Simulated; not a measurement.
# C on a Al(001) slab cut from the P6_3/mmc phase: a line through an energy map, part 2 of 2

Aim: follow the energy of C on a Al(001) slab cut from the P6_3/mmc phase (8 atoms of substrate and one adsorbate in a 1 × 1 cell) along one coordinate, position of C9 along the long diagonal of the hexagonal surface cell, from above Al8, with the other held at height of C9 above the plane of Al8 = 2.13 Å.

DFT PBE, scalar-relativistic, plane waves, PAW. Earlier steps stand in the parts before.

**8. Point (2.75 Å, 2.13 Å)**

Input file input.yaml:

```yaml
crystal:
  lattice:
    - [2.854322333, 0.0, 0.0]
    - [-1.4271611665, 2.471915651, 0.0]
    - [0.0, 0.0, 33.4760593533]
  atoms:
    - { symbol: Al, position: [0.3333333333, 0.6666666667, 0.119488377] }
    - { symbol: Al, position: [0.0, 0.0, 0.1895622803] }
    - { symbol: Al, position: [0.6666666667, 0.3333333333, 0.2596361837] }
    - { symbol: Al, position: [0.0, 0.0, 0.3297100869] }
    - { symbol: Al, position: [0.3333333333, 0.6666666667, 0.3992195594] }
    - { symbol: Al, position: [0.0, 0.0, 0.469653648] }
    - { symbol: Al, position: [0.6666666667, 0.3333333333, 0.540099681] }
    - { symbol: Al, position: [0.0, 0.0, 0.6116627748] }
    - { symbol: C, position: [0.5555555556, -0.5555555556, 0.6752903355] }
basis:
  ecutwfc: 420
kpoints:
  mp_grid: { grid: [9, 9, 1] }
hamiltonian:
  xc: pbe
scf:
  occupations: { method: gaussian, width: 0.1 }
output:
  forces: true
  eigenvalues: true
efield:
  axis: 3
  dipole_correction: true
  ramp_width: 0.04
```

Run with:

```sh
dft run input.yaml --threads 1 --pin off --max-ram 3072MiB --backend cpu --events-out ev --progress --plain --runs-dir out
```

Output, cut to the lines that bear on the results:

```text
Warning: RAYON_NUM_THREADS=1 ignored (pool sized by the plan → 1); use --threads N
[...]
Pseudopotentials: kind: paw
Pseudopotential: Al, paw, valence charge 3, recommended cutoff 420 eV (normal), Al.paw
Pseudopotential: C, paw, valence charge 4, recommended cutoff 420 eV (normal), C.paw
Functional definition: PBE
[...]
Crystal: 9 atoms, lattice volume = 236.195 Å³
Basis set: ecut = 420 eV, 4623 PW (Γ), exchange–correlation on 40×40×450 points (8 copies of the dense FFT grid, shifted against one another)
Bands: 23, of which v1, the nominal top of the filled ones, is band 14 counted from 1 (13 counted from 0)
Symmetry: 2 space group operations
Space group: Cm (ITA 8), of the structure as read, at distance tolerance 6.2e-5 Å
k-points: 25 of 81 (time reversal used)
[...]
SCF converged after 8 iterations
Free energy (F): -4545.060333 eV
[...]
E sigma→0 (E₀):  -4545.048383 eV
Entropy (-TS):   -0.023901 eV (-2.656 meV/atom)
Fermi energy:    2.537836 eV
Dipole field:    D = -0.075035 V/Å  (p = -0.097943 e·Å, saw-weighted, corrected)
Work function:   Φ+ = 6.6108 eV   Φ− = 4.0989 eV
Levels:          The Fermi level and band energies are counted from a zero that moves with the ramp; work functions are not
[...]
--- Forces (eV/Å), atoms counted from 1 ---
  atom   1  Al     0.00078741    -0.00045461    -0.10032633
  atom   2  Al     0.00203037    -0.00117223     0.02364204
  atom   3  Al    -0.00788046     0.00454978     0.01454630
  atom   4  Al     0.00413889    -0.00238959    -0.05399384
  atom   5  Al     0.00150739    -0.00087029     0.14727303
  atom   6  Al    -0.00627416     0.00362239    -0.10009260
  atom   7  Al     0.08936015    -0.05159211     0.12918252
  atom   8  Al     0.00924385    -0.00533694     1.98520396
[...]
--- Band table (eV; the first three rows and the last of 25) ---
[... band rows left out ...]
[...]
```

Wall time 13 s (1 thread of Arm Neoverse V1, shared host); peak memory 0.41 GiB.

Read from this run: work function 6.61 eV (top face), 4.10 eV (bottom face); dipole along +c -0.098 e·Å per cell.

**9. Grid point (3.30 Å, 2.13 Å)**

input.yaml: that of step 8 with these lines changed.

```diff
@@ -14,3 +14,3 @@
     - { symbol: Al, position: [0.0, 0.0, 0.6116627748] }
-    - { symbol: C, position: [0.5555555556, -0.5555555556, 0.6752903355] }
+    - { symbol: C, position: [0.6666666667, -0.6666666667, 0.6752903355] }
 basis:
@@ -26,2 +26,6 @@
   eigenvalues: true
+  write_density: true
+  write_potential: true
+  elf: true
+  volumetric_format: npy
 efield:
```

Run with:

```sh
dft run input.yaml --threads 1 --pin off --max-ram 3072MiB --backend cpu --events-out ev --progress --plain --runs-dir out
```

Output, cut to the lines that bear on the results:

```text
[...]
WARN: The output density's exchange-correlation potential varies sharply where the density is thin. Do not read a vacuum level from v_tot or v_xc, or from such a field of the output density. On a cell that repeats whose density bears no net charge and no dipole along the vacuum's axis use [...]
SCF converged after 8 iterations
Free energy (F): -4545.021340 eV
[...]
E sigma→0 (E₀):  -4545.007823 eV
Entropy (-TS):   -0.027035 eV (-3.004 meV/atom)
Fermi energy:    2.565027 eV
Dipole field:    D = -0.072638 V/Å  (p = -0.094814 e·Å, saw-weighted, corrected)
Work function:   Φ+ = 6.5264 eV   Φ− = 4.0947 eV
Levels:          The Fermi level and band energies are counted from a zero that moves with the ramp; work functions are not
[...]
--- Forces (eV/Å), atoms counted from 1 ---
  atom   1  Al     0.00000000     0.00000000    -0.09590722
  atom   2  Al     0.00000000     0.00000000     0.03262503
  atom   3  Al     0.00000000    -0.00000000    -0.00216865
  atom   4  Al     0.00000000     0.00000000    -0.04990856
  atom   5  Al     0.00000000     0.00000000     0.14743008
  atom   6  Al     0.00000000    -0.00000000    -0.10480741
  atom   7  Al     0.00000000    -0.00000000     0.10290912
  atom   8  Al     0.00000000     0.00000000     2.02436464
[...]
--- Band table (eV; the first three rows and the last of 12) ---
  k-point 0: bands = ["-8.5320", "-8.4092", "-8.0596", "-7.5682", "-6.8650", "-6.0416", "-5.0375", "-3.8975", "-2.5855", "-1.2866", "0.1655", "1.5662", "3.0342", "4.5853", "5.7401", "5.7401", "5.9896", "6.9647", "7.9911", "9.0194", "9.0791", "10.5219", "11.0751"]
[...]
```

Wall time 9 s (1 thread of Arm Neoverse V1, shared host); peak memory 0.38 GiB.

Read from this run: work function 6.53 eV (top face), 4.09 eV (bottom face); dipole along +c -0.095 e·Å per cell.

Density in a lattice plane of the grid's cell (edges 2.85 and 33.48 Å, at 0.333 of the third edge), which holds Al and C.

Ten even steps from '0' (0.00 e/Å³) to '9' (0.53 e/Å³):
```
000000
000000
000000
000000
000000
101595
323696
333333
333212
333333
343222
434333
343222
333333
333212
333333
333222
333222
000000
000000
```
Columns run along the first of these edges and rows up along the second, over one cell in 6 and 20 even steps from the bottom left corner. Atoms in the plane (fractional): Al at (0.67, 0.26), Al at (0.67, 0.54), C at (0.67, 0.68).

ELF in the same plane.

Values, 12 rows by 6 columns:
```
0.00 0.00 0.00 0.00 0.00 0.00
0.00 0.00 0.00 0.00 0.00 0.00
0.00 0.00 0.00 0.01 0.02 0.01
0.61 0.18 0.61 0.77 0.43 0.77
0.53 0.52 0.53 0.52 0.52 0.52
0.50 0.47 0.50 0.56 0.58 0.56
0.58 0.61 0.58 0.46 0.37 0.46
0.60 0.52 0.60 0.57 0.49 0.57
0.59 0.58 0.59 0.11 0.11 0.11
0.57 0.65 0.57 0.38 0.28 0.38
0.55 0.58 0.55 0.49 0.44 0.49
0.00 0.00 0.00 0.00 0.00 0.00
```
Columns run along the first of these edges and rows up along the second, over one cell in 6 and 12 even steps from the bottom left corner. Atoms in the plane (fractional): Al at (0.67, 0.26), Al at (0.67, 0.54), C at (0.67, 0.68).

Both are smooth fields of the valence electrons: close to the nuclei they are not physical.

Outside the cores ELF peaks at 0.92 beside C, off the lines to its neighbours, 0.7 Å from C; 0.83 in the shell around C, 0.7 Å from C; 0.75 beside Al, off the lines to its neighbours, 1.1 Å from Al.

**10. Grid point (3.85 Å, 2.13 Å)**

input.yaml: that of step 9 with these lines changed.

```diff
@@ -14,3 +14,3 @@
     - { symbol: Al, position: [0.0, 0.0, 0.6116627748] }
-    - { symbol: C, position: [0.6666666667, -0.6666666667, 0.6752903355] }
+    - { symbol: C, position: [0.7777777778, -0.7777777778, 0.6752903355] }
 basis:
@@ -26,6 +26,2 @@
   eigenvalues: true
-  write_density: true
-  write_potential: true
-  elf: true
-  volumetric_format: npy
 efield:
```

Run with:

```sh
dft run input.yaml --threads 1 --pin off --max-ram 3072MiB --backend cpu --events-out ev --progress --plain --runs-dir out
```

Output, cut to the lines that bear on the results:

```text
[...]
SCF converged after 9 iterations
Free energy (F): -4545.065152 eV
[...]
E sigma→0 (E₀):  -4545.052266 eV
Entropy (-TS):   -0.025771 eV (-2.863 meV/atom)
Fermi energy:    2.514097 eV
Dipole field:    D = -0.077227 V/Å  (p = -0.100804 e·Å, saw-weighted, corrected)
Work function:   Φ+ = 6.6927 eV   Φ− = 4.1074 eV
Levels:          The Fermi level and band energies are counted from a zero that moves with the ramp; work functions are not
[...]
--- Forces (eV/Å), atoms counted from 1 ---
  atom   1  Al    -0.00050297     0.00029039    -0.10639794
  atom   2  Al    -0.00518203     0.00299185     0.02676279
  atom   3  Al     0.00793707    -0.00458247     0.00856995
  atom   4  Al    -0.01114759     0.00643606    -0.04853436
  atom   5  Al     0.00283579    -0.00163725     0.14611423
  atom   6  Al     0.01244313    -0.00718404    -0.09336830
  atom   7  Al    -0.08068255     0.04658209     0.12500542
  atom   8  Al    -0.03496200     0.02018532     1.92380889
[...]
--- Band table (eV; the first three rows and the last of 25) ---
  k-point 0: bands = ["-8.5478", "-8.4273", "-8.0951", "-7.6038", "-6.8982", "-6.0726", "-5.0659", "-3.9239", "-2.6099", "-1.3093", "0.1381", "1.5275", "2.9910", "4.5483", "5.7459", "5.8202", "5.9607", "6.9396", "7.9894", "9.0837", "9.0990", "10.5385", "11.1179"]
[...]
```

Run time: 13 s. Hardware: 1 thread of Arm Neoverse V1, shared host; peak memory 0.41 GiB.

This gives work function 6.69 eV (top face), 4.11 eV (bottom face); dipole along +c -0.101 e·Å per cell.

**11. Grid point (4.39 Å, 2.13 Å)**

input.yaml: that of step 10 with these lines changed.

```diff
@@ -14,3 +14,3 @@
     - { symbol: Al, position: [0.0, 0.0, 0.6116627748] }
-    - { symbol: C, position: [0.7777777778, -0.7777777778, 0.6752903355] }
+    - { symbol: C, position: [0.8888888889, -0.8888888889, 0.6752903355] }
 basis:
```

Run with:

```sh
dft run input.yaml --threads 1 --pin off --max-ram 3072MiB --backend cpu --events-out ev --progress --plain --runs-dir out
```

Output, cut to the lines that bear on the results:

```text
[...]
SCF converged after 9 iterations
Free energy (F): -4545.109030 eV
[...]
E sigma→0 (E₀):  -4545.096117 eV
Entropy (-TS):   -0.025827 eV (-2.870 meV/atom)
Fermi energy:    2.416004 eV
Dipole field:    D = -0.087034 V/Å  (p = -0.113606 e·Å, saw-weighted, corrected)
Work function:   Φ+ = 7.0440 eV   Φ− = 4.1304 eV
Levels:          The Fermi level and band energies are counted from a zero that moves with the ramp; work functions are not
[...]
--- Forces (eV/Å), atoms counted from 1 ---
  atom   1  Al     0.00045915    -0.00026509    -0.12202626
  atom   2  Al    -0.00932052     0.00538120     0.01150089
  atom   3  Al     0.00812151    -0.00468896     0.02577862
  atom   4  Al    -0.01202409     0.00694211    -0.03752887
  atom   5  Al     0.00262795    -0.00151725     0.15616041
  atom   6  Al     0.01743687    -0.01006718    -0.08712978
  atom   7  Al    -0.06906868     0.03987682     0.14523882
  atom   8  Al     0.05205106    -0.03005169     1.43671603
[...]
--- Band table (eV; the first three rows and the last of 25) ---
  k-point 0: bands = ["-8.6131", "-8.4820", "-8.1724", "-7.6830", "-6.9725", "-6.1431", "-5.1310", "-3.9837", "-2.6649", "-1.3615", "0.0705", "1.4274", "2.8831", "4.4610", "5.7925", "5.8217", "5.8961", "6.8854", "7.9787", "9.0922", "9.2781", "10.5796", "11.2170"]
[...]
```

Run time: 14 s. Hardware: 1 thread of Arm Neoverse V1, shared host; peak memory 0.41 GiB.

Read from this run: work function 7.04 eV (top face), 4.13 eV (bottom face); dipole along +c -0.114 e·Å per cell.

**12. What came out**

What follows sums up all 2 parts.

| position of C9 along the long diagonal of the hexagonal surface cell, from above Al8 (Å) | step | energy (eV) | slope (eV per Å) | work function of the top face (eV) | dipole moment (e·Å) |
| --- | --- | --- | --- | --- | --- |
| 0.00 | 3 | 0.022 | 0.00 | 7.22 | −0.120 |
| 0.55 | 4 | 0.0042 | −0.04 | 7.05 | −0.114 |
| 1.10 | 5 | 0.00 | 0.02 | 6.71 | −0.101 |
| 1.65 | 6 | 0.008 | 0.00 | 6.57 | −0.096 |
| 2.20 | 7 | 0.018 | 0.05 | 6.63 | −0.098 |
| 2.75 | 8 | 0.06 | 0.11 | 6.61 | −0.098 |
| 3.30 | 9 | 0.10 | 0.00 | 6.53 | −0.095 |
| 3.85 | 10 | 0.06 | −0.13 | 6.69 | −0.101 |
| 4.39 | 11 | 0.016 | −0.01 | 7.04 | −0.114 |

Energies count from the lowest point of the line. Slopes come from the forces (and the stress, where the cell changes), not from differences of energies.

The lowest point of the line is at 1.10 Å. The line crosses 2 dips; the next, at 4.39 Å, lies 0.016 eV higher. The highest point computed, at 3.30 Å, lies 0.10 eV above the lowest. This is one cut through a surface in two coordinates; the map's lowest point lies off it. The host is rigid and the atom is kept to this plane, so wells and barriers of the map are not those of diffusion. The runs have no spin polarisation; an open-shell atom or a torn bond's fragment regains its moment more than about 2.3 Å from its partners, so points where that holds lie too high, by up to some tenths of an eV; an intact closed-shell molecule is not affected.
